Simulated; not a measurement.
ZrAg2: convergence with ecutrho ratio

Crystal: ZrAg2.

```
CELL_PARAMETERS angstrom
-1.77167 1.77167 4.50492
1.77167 -1.77167 4.50492
1.77167 1.77167 -4.50492
ATOMIC_POSITIONS crystal
Ag 0.32751 0.32751 0.00000
Ag 0.67249 0.67249 0.00000
Zr 0.00000 0.00000 0.00000
```

The cell comes from a database or a generator and needn't be the stable form of this composition.

- Program: an electronic-structure code
- Task: convergence study
- Functional: r2SCAN
- Potentials or basis: built-in PAW
- Cutoff: 500 eV
- Density cutoff: 2000 eV
- k mesh: 9 × 9 × 9
- Occupations: cold, width 0.1 eV
- Spin: spin-orbit coupling, no magnetisation

These are the settings of the first run; the series varies ecutrho ratio, with any setting tied to it.

Hardware: 2 threads of Intel(R) Xeon(R) 6975P-C (Granite Rapids) (shared host).

| ecutrho ratio | energy less the tightest run, at zero smearing (meV/atom) | SCF cycles | CPU time (s) | peak memory (GiB) |
| --- | --- | --- | --- | --- |
| 4 | 0.00 | 10 | 58 | 0.96 |
| 5 | 0.00 | 10 | 48 | 1 |
| 6 | 0.00 | 10 | 48 | 1.1 |
| 8 | 0.00 | 10 | 49 | 1.3 |
| 10 | 0.00 | 10 | 52 | 1.5 |
| 12 | 0.00 | 10 | 54 | 1.7 |

Against the tightest run, the energy stays within 1 meV/atom from 4 on. The tightest run that finished is the yardstick and may itself not be fully converged.
